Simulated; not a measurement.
# F₂H₄MoO₄: one molecule under many settings

How do the results and run time of F₂H₄MoO₄ respond when the settings are drawn wide?

Computed with an electronic-structure code, Gaussian basis. Level: the settings change from run to run.

## 1. The geometry

An earlier PBE0-D4 in a triple-zeta def2 set relaxation fixed the geometry. Mo takes a core potential in def2 sets; no spin-orbit term is included.

SMILES `[OH][Mo]([OH])([OH])([OH])([F])[F]`, 11 atoms, charge 0, spin multiplicity 1.

Atoms are counted from 1 here; the program's logs count them from 0.

Bond lengths: O1–Mo2 1.900 Å, O1–H8 0.963 Å, Mo2–O3 1.901 Å, Mo2–O4 1.840 Å, Mo2–O5 1.840 Å, Mo2–F6 1.875 Å, Mo2–F7 1.876 Å, O3–H9 0.963 Å, O4–H10 0.962 Å, O5–H11 0.963 Å. Angles: Mo2–O1–H8 115.5°, O1–Mo2–O3 172.0°, O1–Mo2–O4 82.3°, O1–Mo2–O5 103.1°, O1–Mo2–F6 94.0°, O1–Mo2–F7 80.2°, O3–Mo2–O4 103.3°, O3–Mo2–O5 82.2°, O3–Mo2–F6 80.3°, O3–Mo2–F7 93.7°, O4–Mo2–O5 95.8°, O4–Mo2–F6 91.6°, O4–Mo2–F7 162.1°, O5–Mo2–F6 162.1°, O5–Mo2–F7 91.9°, F6–Mo2–F7 85.9°, Mo2–O3–H9 115.5°, Mo2–O4–H10 124.2° and more.

## 2. SPW92/x2c-TZVPPall

Set apart from the defaults: a point charge of 1.00 e beside it.

in.yaml reads:

```yaml
crystal:
  periodic: [false, false, false]
  atoms:
    - {symbol: O, position_ang: [-1.048878, -1.377769, 0.790764]}
    - {symbol: Mo, position_ang: [0.018863, -0.005761, 0.024694]}
    - {symbol: O, position_ang: [1.248901, 1.330790, -0.534925]}
    - {symbol: O, position_ang: [-0.305511, -0.954795, -1.518368]}
    - {symbol: O, position_ang: [-1.200258, 1.329316, -0.318813]}
    - {symbol: F, position_ang: [1.631843, -0.919294, 0.309568]}
    - {symbol: F, position_ang: [0.129166, 0.476706, 1.833950]}
    - {symbol: H, position_ang: [-1.084591, -1.387244, 1.753301]}
    - {symbol: H, position_ang: [2.179273, 1.118787, -0.403542]}
    - {symbol: H, position_ang: [-0.599164, -1.871167, -1.538234]}
    - {symbol: H, position_ang: [-0.969653, 2.260441, -0.398386]}
basis:
  gaussian: {orbitals: x2c-TZVPPall, point_charges: [{charge: 1.00, position_ang: [5.906, 0.462, -0.983]}]}
hamiltonian: {xc: {name: SPW92}}
```

The run is started by

```console
$ dft run in.yaml --threads 4 --pin off --events-out ev --progress --plain --max-ram 11315MiB
```

Output:

```text
Functional definition: SPW92
  name "SPW92"
  cite "Dirac, Proc. Camb. Phil. Soc. 26, 376 (1930) doi:10.1017/S0305004100016108"
  cite "Slater, Phys. Rev. 81, 385 (1951) doi:10.1103/PhysRev.81.385"
  cite "Perdew & Wang, Phys. Rev. B 45, 13244 (1992) doi:10.1103/PhysRevB.45.13244"
  exchange = slater_x
  correlation = pw_c
1683 factors; their error is unknown
mean field evaluation 1: about -123626.6543 eV, gradient 1.4e2 eV
mean field evaluation 2: about -123249.9461 eV, gradient 4.7e2 eV
mean field evaluation 4: about -123638.9086 eV, gradient 9.7e1 eV
mean field evaluation 8: about -123654.6086 eV, gradient 2.6e0 eV
mean field evaluation 16: about -123654.6071 eV, gradient 2.5e-2 eV
mean field -123654.60712282 eV, -4544.2229956606 hartree, gradient 3.4e-5 eV, S^2 0.000000; 0 other end points of the search recorded, 0 dependent functions left out
reference -123654.60719991 eV, -4544.2229984934 hartree; 48, 48 occupied and 273, 273 virtual orbitals, 1683 factors
Total energy: -123654.60719991 eV, -4544.2229984934 hartree
Relativity: scalar
```

It took 3.8 s on 4 threads of Arm Neoverse V2, shared host; peak memory 0.59 GiB.

## 3. wB97X-V/def2-SVPD

in.yaml, as its differences from that of step 2:

```diff
@@ -15,3 +15,3 @@
 basis:
-  gaussian: {orbitals: x2c-TZVPPall, point_charges: [{charge: 1.00, position_ang: [5.906, 0.462, -0.983]}]}
-hamiltonian: {xc: {name: SPW92}}
+  gaussian: {orbitals: def2-SVPD}
+hamiltonian: {xc: {name: wB97X-V}}
```

The command is unchanged.

Output (excerpt; [...] marks lines left out):

```text
Functional definition: wB97X-V
  name "wB97X-V"
  cite "Mardirossian & Head-Gordon, Phys. Chem. Chem. Phys. 16, 9904 (2014) doi:10.1039/C3CP54374A"
  cite "Becke, J. Chem. Phys. 107, 8554 (1997) doi:10.1063/1.475007"
  cite "Vydrov & Van Voorhis, J. Chem. Phys. 133, 244103 (2010) doi:10.1063/1.3521275"
[...]
      + integral(e_c_pw_opposite_spin*poly(b97_u_opposite, cos0, cos1)) + vv10(b, c)
1687 factors; their error is unknown
608 factors; integrals over basis functions are off by at most 1.3e-5 eV
[...]
mean field -15531.94146206 eV, -570.7883208027 hartree, gradient 2.3e-5 eV, S^2 0.000000; 0 other end points of the search recorded, 0 dependent functions left out
reference -15531.94145882 eV, -570.7883206835 hartree; 34, 34 occupied and 170, 170 virtual orbitals, 1687 factors
Total energy: -15531.94145882 eV, -570.7883206835 hartree
```

Run time: 13 s. Hardware: 4 threads of Arm Neoverse V2, shared host; peak memory 0.74 GiB.

## 4. CAM-B3LYP/def2-TZVPP

Options: coordinates scaled by 1.05, D4 dispersion.

in.yaml reads:

```yaml
crystal:
  periodic: [false, false, false]
  atoms:
    - {symbol: O, position_ang: [-1.101322, -1.446657, 0.830302]}
    - {symbol: Mo, position_ang: [0.019806, -0.006049, 0.025929]}
    - {symbol: O, position_ang: [1.311346, 1.397330, -0.561671]}
    - {symbol: O, position_ang: [-0.320787, -1.002535, -1.594286]}
    - {symbol: O, position_ang: [-1.260271, 1.395781, -0.334754]}
    - {symbol: F, position_ang: [1.713436, -0.965259, 0.325046]}
    - {symbol: F, position_ang: [0.135624, 0.500541, 1.925648]}
    - {symbol: H, position_ang: [-1.138821, -1.456607, 1.840966]}
    - {symbol: H, position_ang: [2.288236, 1.174726, -0.423719]}
    - {symbol: H, position_ang: [-0.629122, -1.964726, -1.615145]}
    - {symbol: H, position_ang: [-1.018136, 2.373463, -0.418305]}
basis:
  gaussian: {orbitals: def2-TZVPP}
hamiltonian: {xc: {name: CAM-B3LYP}, dispersion: d4}
output: {forces: true}
```

Launched as before.

Output (excerpt; [...] marks lines left out):

```text
Functional definition: CAM-B3LYP
  name "CAM-B3LYP"
  cite "Yanai, Tew & Handy, Chem. Phys. Lett. 393, 51 (2004) doi:10.1016/j.cplett.2004.06.011"
  cite "Iikura, Tsuneda, Yanai & Hirao, J. Chem. Phys. 115, 3540 (2001) doi:10.1063/1.1383587"
  cite "Becke, Phys. Rev. A 38, 3098 (1988) doi:10.1103/PhysRevA.38.3098"
  cite "Lee, Yang & Parr, Phys. Rev. B 37, 785 (1988) doi:10.1103/PhysRevB.37.785"
  cite "Vosko, Wilk & Nusair, Can. J. Phys. 58, 1200 (1980) doi:10.1139/p80-159"
[...]
  # Exact exchange under (alpha + beta erf(omega r))/r, Becke's under what is left of 1/r.
[...]
1501 factors; their error is unknown
344 factors; integrals over basis functions are off by at most 9.0e-6 eV
[...]
mean field -15548.54905815 eV, -571.3986387020 hartree, gradient 2.6e-5 eV, S^2 0.000000; 0 other end points of the search recorded, 0 dependent functions left out
[...]
Atom 1 at     0.019806    -0.006049     0.025929 Å, force     0.179044    -0.041597     0.216040 eV/Å
Atom 2 at     1.311346     1.397330    -0.561671 Å, force     0.294327    -2.121198     0.954800 eV/Å
Atom 3 at    -0.320787    -1.002535    -1.594286 Å, force    -0.134077    -0.432196     2.158504 eV/Å
Atom 4 at    -1.260271     1.395781    -0.334754 Å, force     2.192769    -0.085496     0.311366 eV/Å
Atom 5 at     1.713436    -0.965259     0.325046 Å, force    -2.056697     1.220886    -0.384717 eV/Å
Atom 6 at     0.135624     0.500541     1.925648 Å, force    -0.173669    -0.663708    -2.323255 eV/Å
Atom 7 at    -1.138821    -1.456607     1.840966 Å, force     0.191674     0.175035    -2.098146 eV/Å
Atom 8 at     2.288236     1.174726    -0.423719 Å, force    -2.083222     0.292918    -0.215367 eV/Å
Atom 9 at    -0.629122    -1.964726    -1.615145 Å, force     0.646724     2.012164     0.230991 eV/Å
Atom 10 at    -1.018136     2.373463    -0.418305 Å, force    -0.327751    -2.088794     0.206493 eV/Å
Dipole moment:    -0.167206     0.039146    -0.206975 e Å
```

It took 10 s on 4 threads of Arm Neoverse V2, shared host; peak memory 1.1 GiB.

Largest force 2.423 eV/Å, dipole 1.29 D.

## 5. CAM-B3LYP/def2-TZVPD

Options: charge -1, multiplicity 2.

in.yaml reads:

```yaml
crystal:
  periodic: [false, false, false]
  atoms:
    - {symbol: O, position_ang: [-1.048878, -1.377769, 0.790764]}
    - {symbol: Mo, position_ang: [0.018863, -0.005761, 0.024694]}
    - {symbol: O, position_ang: [1.248901, 1.330790, -0.534925]}
    - {symbol: O, position_ang: [-0.305511, -0.954795, -1.518368]}
    - {symbol: O, position_ang: [-1.200258, 1.329316, -0.318813]}
    - {symbol: F, position_ang: [1.631843, -0.919294, 0.309568]}
    - {symbol: F, position_ang: [0.129166, 0.476706, 1.833950]}
    - {symbol: H, position_ang: [-1.084591, -1.387244, 1.753301]}
    - {symbol: H, position_ang: [2.179273, 1.118787, -0.403542]}
    - {symbol: H, position_ang: [-0.599164, -1.871167, -1.538234]}
    - {symbol: H, position_ang: [-0.969653, 2.260441, -0.398386]}
basis:
  gaussian: {orbitals: def2-TZVPD}
total_charge: -1
magnetization: {spin_polarized: true, initial_magnetization: 1}
hamiltonian: {xc: {name: CAM-B3LYP}}
output: {forces: true}
```

Launched as before.

Output (excerpt; [...] marks lines left out):

```text
Functional definition: CAM-B3LYP
  name "CAM-B3LYP"
  cite "Yanai, Tew & Handy, Chem. Phys. Lett. 393, 51 (2004) doi:10.1016/j.cplett.2004.06.011"
  cite "Iikura, Tsuneda, Yanai & Hirao, J. Chem. Phys. 115, 3540 (2001) doi:10.1063/1.1383587"
  cite "Becke, Phys. Rev. A 38, 3098 (1988) doi:10.1103/PhysRevA.38.3098"
  cite "Lee, Yang & Parr, Phys. Rev. B 37, 785 (1988) doi:10.1103/PhysRevB.37.785"
  cite "Vosko, Wilk & Nusair, Can. J. Phys. 58, 1200 (1980) doi:10.1139/p80-159"
[...]
  # Exact exchange under (alpha + beta erf(omega r))/r, Becke's under what is left of 1/r.
[...]
1705 factors; their error is unknown
569 factors; integrals over basis functions are off by at most 1.6e-5 eV
[...]
mean field -15551.41020575 eV, -571.5037839370 hartree, gradient 5.2e-8 eV, S^2 0.751963; 4 other end points of the search recorded, 0 dependent functions left out
[...]
Atom 1 at     0.018863    -0.005761     0.024694 Å, force    -0.215846     0.083440    -0.277698 eV/Å
Atom 2 at     1.248901     1.330790    -0.534925 Å, force     1.427636     1.819119    -0.456550 eV/Å
Atom 3 at    -0.305511    -0.954795    -1.518368 Å, force    -0.225614    -1.480931    -2.276573 eV/Å
Atom 4 at    -1.200258     1.329316    -0.318813 Å, force    -1.846727     1.996633    -0.232702 eV/Å
Atom 5 at     1.631843    -0.919294     0.309568 Å, force     1.619906    -1.079364     0.759267 eV/Å
Atom 6 at     0.129166     0.476706     1.833950 Å, force     0.581908     0.520480     1.919726 eV/Å
Atom 7 at    -1.084591    -1.387244     1.753301 Å, force    -0.049501     0.222488    -0.212789 eV/Å
Atom 8 at     2.179273     1.118787    -0.403542 Å, force    -0.232855    -0.150348    -0.137664 eV/Å
Atom 9 at    -0.599164    -1.871167    -1.538234 Å, force    -0.075347     0.314082     0.177701 eV/Å
Atom 10 at    -0.969653     2.260441    -0.398386 Å, force     0.124618    -0.328115    -0.116786 eV/Å
Dipole moment:    -0.064992     0.014431    -0.083335 e Å
```

Wall time 2.1 min (4 threads of Arm Neoverse V2, shared host); peak memory 2.5 GiB.

Largest force 2.730 eV/Å, ⟨S²⟩ 0.752.

## 6. wPBEh/def2-SVPD

Set apart from the defaults: charge -1, multiplicity 2, atoms shaken by 0.15 Å.

in.yaml reads:

```yaml
crystal:
  periodic: [false, false, false]
  atoms:
    - {symbol: O, position_ang: [-0.643493, -1.377833, 0.613212]}
    - {symbol: Mo, position_ang: [0.015039, 0.161513, -0.123954]}
    - {symbol: O, position_ang: [1.134930, 1.476598, -0.456769]}
    - {symbol: O, position_ang: [-0.216715, -0.820713, -1.769565]}
    - {symbol: O, position_ang: [-1.086141, 1.156336, -0.404474]}
    - {symbol: F, position_ang: [1.678733, -0.920830, 0.479644]}
    - {symbol: F, position_ang: [0.152518, 0.401513, 1.569437]}
    - {symbol: H, position_ang: [-1.139859, -1.207538, 1.891254]}
    - {symbol: H, position_ang: [2.121174, 1.028147, -0.485157]}
    - {symbol: H, position_ang: [-0.567105, -2.079770, -1.824546]}
    - {symbol: H, position_ang: [-1.080388, 1.998163, -0.491534]}
basis:
  gaussian: {orbitals: def2-SVPD}
total_charge: -1
magnetization: {spin_polarized: true, initial_magnetization: 1}
hamiltonian: {xc: {name: wPBEh}}
```

Launched as before.

Output (excerpt; [...] marks lines left out):

```text
Functional definition: wPBEh
  name "wPBEh"
  cite "Heyd, Scuseria & Ernzerhof, J. Chem. Phys. 118, 8207 (2003) doi:10.1063/1.1564060"
  cite "Krukau, Vydrov, Izmaylov & Scuseria, J. Chem. Phys. 125, 224106 (2006) doi:10.1063/1.2404663"
  cite "Heyd & Scuseria, J. Chem. Phys. 120, 7274 (2004) doi:10.1063/1.1668634"
  cite "Ernzerhof & Perdew, J. Chem. Phys. 109, 3313 (1998) doi:10.1063/1.476928"
  cite "Perdew, Burke & Ernzerhof, Phys. Rev. Lett. 77, 3865 (1996) doi:10.1103/PhysRevLett.77.3865"
  parent pbe
[...]
1708 factors; their error is unknown
194 factors; integrals over basis functions are off by at most 3.6e-7 eV
[...]
mean field -15517.04182268 eV, -570.2407691548 hartree, gradient 2.8e-5 eV, S^2 0.765563; 5 other end points of the search recorded, 0 dependent functions left out
reference -15517.04188253 eV, -570.2407713541 hartree; 35, 34 occupied and 169, 170 virtual orbitals, 1708 factors
Total energy: -15517.04188253 eV, -570.2407713541 hartree
```

Run time: 22 s. Hardware: 4 threads of Arm Neoverse V2, shared host; peak memory 0.99 GiB.

⟨S²⟩ 0.766.

## 7. B97M-V/def2-TZVP

Options: finite nuclei.

in.yaml reads:

```yaml
crystal:
  periodic: [false, false, false]
  atoms:
    - {symbol: O, position_ang: [-1.048878, -1.377769, 0.790764]}
    - {symbol: Mo, position_ang: [0.018863, -0.005761, 0.024694]}
    - {symbol: O, position_ang: [1.248901, 1.330790, -0.534925]}
    - {symbol: O, position_ang: [-0.305511, -0.954795, -1.518368]}
    - {symbol: O, position_ang: [-1.200258, 1.329316, -0.318813]}
    - {symbol: F, position_ang: [1.631843, -0.919294, 0.309568]}
    - {symbol: F, position_ang: [0.129166, 0.476706, 1.833950]}
    - {symbol: H, position_ang: [-1.084591, -1.387244, 1.753301]}
    - {symbol: H, position_ang: [2.179273, 1.118787, -0.403542]}
    - {symbol: H, position_ang: [-0.599164, -1.871167, -1.538234]}
    - {symbol: H, position_ang: [-0.969653, 2.260441, -0.398386]}
basis:
  gaussian: {orbitals: def2-TZVP, nuclear_model: gaussian}
hamiltonian: {xc: {name: B97M-V}}
```

Same command.

Output (excerpt; [...] marks lines left out):

```text
Functional definition: B97M-V
  name "B97M-V"
  cite "Mardirossian & Head-Gordon, J. Chem. Phys. 142, 074111 (2015) doi:10.1063/1.4907719"
  cite "Becke, J. Chem. Phys. 107, 8554 (1997) doi:10.1063/1.475007"
  cite "Vydrov & Van Voorhis, J. Chem. Phys. 133, 244103 (2010) doi:10.1063/1.3521275"
  # Of w^i u^j: cxij and so on, Table III.
[...]
  gx(w, u) = cx00 + cx01*u + cx02*u^2 + (cx10 + cx11*u)*w
  gss(w, u) = css00 + css02*u^2 + css10*w + (css32*w^3 + css42*w^4)*u^2
  gos(w, u) = cos00 + cos01*u + cos03*u^3 + cos10*w + cos32*w^3*u^2
[...]
      + integral(e_c_pw_mod_opposite_spin*gos(b97_w_opposite, b97_u_opposite)) + vv10(b, c)
1400 factors; their error is unknown
[...]
mean field -15550.45886376 eV, -571.4688227635 hartree, gradient 3.5e-5 eV, S^2 0.000000; 0 other end points of the search recorded, 0 dependent functions left out
reference -15550.45897045 eV, -571.4688266842 hartree; 34, 34 occupied and 216, 216 virtual orbitals, 1400 factors
Total energy: -15550.45897045 eV, -571.4688266842 hartree
```

Wall time 13 s (4 threads of Arm Neoverse V2, shared host).

## 8. r2SCAN/STO-3G

This run has D3(BJ) dispersion.

in.yaml, as its differences from that of step 7:

```diff
@@ -15,3 +15,4 @@
 basis:
-  gaussian: {orbitals: def2-TZVP, nuclear_model: gaussian}
-hamiltonian: {xc: {name: B97M-V}}
+  gaussian: {orbitals: STO-3G}
+hamiltonian: {xc: {name: r2SCAN}, dispersion: d3bj}
+output: {forces: true}
```

Launched as before.

Output (excerpt; [...] marks lines left out):

```text
Warning: the engine holds no damping parameters fitted to this dispersion correction and functional, so the run takes those fitted to r2scan beside the three-body term, which d3bj leaves out (hamiltonian.dispersion, under Limitations)
Functional definition: r2SCAN
  name "r2SCAN"
  cite "Furness, Kaplan, Ning, Perdew & Sun, J. Phys. Chem. Lett. 11, 8208 (2020) doi:10.1021/acs.jpclett.0c02405"
  cite "Furness, Kaplan, Ning, Perdew & Sun, J. Phys. Chem. Lett. 11, 9248 (2020) doi:10.1021/acs.jpclett.0c03077"
  parent r2scan
[...]
839 factors; integrals over basis functions are off by at most 2.5e-4 eV
[...]
mean field -120652.64544801 eV, -4433.9029389140 hartree, gradient 6.0e-5 eV, S^2 0.000000; 0 other end points of the search recorded, 0 dependent functions left out
[...]
reference -120652.64545448 eV, -4433.9029391519 hartree; 48, 48 occupied and 13, 13 virtual orbitals, 839 factors
Total energy: -120652.71601352 eV, -4433.9055321486 hartree
Atom 0 at    -1.048878    -1.377769     0.790764 Å, force     0.137929    -0.028665    -3.384537 eV/Å
Atom 1 at     0.018863    -0.005761     0.024694 Å, force     2.092404    -0.526645     2.537851 eV/Å
Atom 2 at     1.248901     1.330790    -0.534925 Å, force    -3.270872     0.802562    -0.435681 eV/Å
Atom 3 at    -0.305511    -0.954795    -1.518368 Å, force     0.797704     2.712879     0.221612 eV/Å
Atom 4 at    -1.200258     1.329316    -0.318813 Å, force    -0.509449    -2.773416     0.193995 eV/Å
Atom 5 at     1.631843    -0.919294     0.309568 Å, force    -1.789119     1.286760    -0.417253 eV/Å
Atom 6 at     0.129166     0.476706     1.833950 Å, force    -0.273013    -0.769764    -2.089436 eV/Å
Atom 7 at    -1.084591    -1.387244     1.753301 Å, force     0.035074     0.181324     3.098398 eV/Å
Atom 8 at     2.179273     1.118787    -0.403542 Å, force     2.921855    -0.915882     0.515751 eV/Å
Atom 9 at    -0.599164    -1.871167    -1.538234 Å, force    -0.931435    -2.788338     0.023476 eV/Å
Atom 10 at    -0.969653     2.260441    -0.398386 Å, force     0.788921     2.819184    -0.264176 eV/Å
Dipole moment:     0.036941    -0.011481     0.042081 e Å
```

It took 2.9 s on 4 threads of Arm Neoverse V2, shared host.

Largest force 3.396 eV/Å, dipole 0.27 D.

## 9. SPW92/STO-3G

Options: charge -1, multiplicity 2, atoms shaken by 0.15 Å.

in.yaml reads:

```yaml
crystal:
  periodic: [false, false, false]
  atoms:
    - {symbol: O, position_ang: [-0.946143, -1.558924, 0.876223]}
    - {symbol: Mo, position_ang: [-0.262768, -0.191008, 0.034184]}
    - {symbol: O, position_ang: [1.376275, 1.451498, -0.473601]}
    - {symbol: O, position_ang: [-0.285895, -0.867399, -1.401357]}
    - {symbol: O, position_ang: [-1.295214, 1.400906, -0.310189]}
    - {symbol: F, position_ang: [1.437566, -0.870308, 0.330612]}
    - {symbol: F, position_ang: [0.100136, 0.723017, 1.855327]}
    - {symbol: H, position_ang: [-1.002344, -1.492058, 1.528555]}
    - {symbol: H, position_ang: [2.035297, 1.103835, -0.337908]}
    - {symbol: H, position_ang: [-0.694736, -1.825971, -1.668077]}
    - {symbol: H, position_ang: [-0.952036, 2.604612, -0.378910]}
basis:
  gaussian: {orbitals: STO-3G}
total_charge: -1
magnetization: {spin_polarized: true, initial_magnetization: 1}
hamiltonian: {xc: {name: SPW92}}
```

The command is unchanged.

Output (excerpt; [...] marks lines left out):

```text
Functional definition: SPW92
  name "SPW92"
  cite "Dirac, Proc. Camb. Phil. Soc. 26, 376 (1930) doi:10.1017/S0305004100016108"
  cite "Slater, Phys. Rev. 81, 385 (1951) doi:10.1103/PhysRev.81.385"
  cite "Perdew & Wang, Phys. Rev. B 45, 13244 (1992) doi:10.1103/PhysRevB.45.13244"
[...]
838 factors; integrals over basis functions are off by at most 3.2e-4 eV
[...]
mean field -120412.89418446 eV, -4425.0922424879 hartree, gradient 7.2e-5 eV, S^2 0.751905; 4 other end points of the search recorded, 0 dependent functions left out
reference -120412.89420749 eV, -4425.0922433341 hartree; 49, 48 occupied and 12, 13 virtual orbitals, 838 factors
Total energy: -120412.89420749 eV, -4425.0922433341 hartree
```

Run time: 2.8 s. Hardware: 4 threads of Arm Neoverse V2, shared host.

⟨S²⟩ 0.752.

## 10. The runs in one table

```csv
level,charge,multiplicity,geometry,functions,energy (eV),time
SPW92/x2c-TZVPPall,0,1,"relaxed, point charge",321,-123654.607,3.8 s
wB97X-V/def2-SVPD,0,1,relaxed,204,-15531.941,13 s
CAM-B3LYP/def2-TZVPP,0,1,scaled,298,-15548.764,10 s
CAM-B3LYP/def2-TZVPD,-1,2,relaxed,316,-15551.410,2.1 min
wPBEh/def2-SVPD,-1,2,shaken,204,-15517.042,22 s
B97M-V/def2-TZVP,0,1,relaxed,250,-15550.459,13 s
r2SCAN/STO-3G,0,1,relaxed,61,-120652.716,2.9 s
SPW92/STO-3G,-1,2,shaken,61,-120412.894,2.8 s
```

## 11. Outcome

| quantity | value |
| --- | --- |
| runs | 8 |
| quickest | SPW92/STO-3G, 2.8 s |
| slowest | CAM-B3LYP/def2-TZVPD, 2.1 min |
| spread of total energies, same state and geometry | 105120.8 eV |

What this shows: Run time spans a factor of 45, from SPW92/STO-3G to CAM-B3LYP/def2-TZVPD. The jobs differ in tasks and options as well as level. The totals spread over 105121 eV; they can't be compared across methods or bases. 
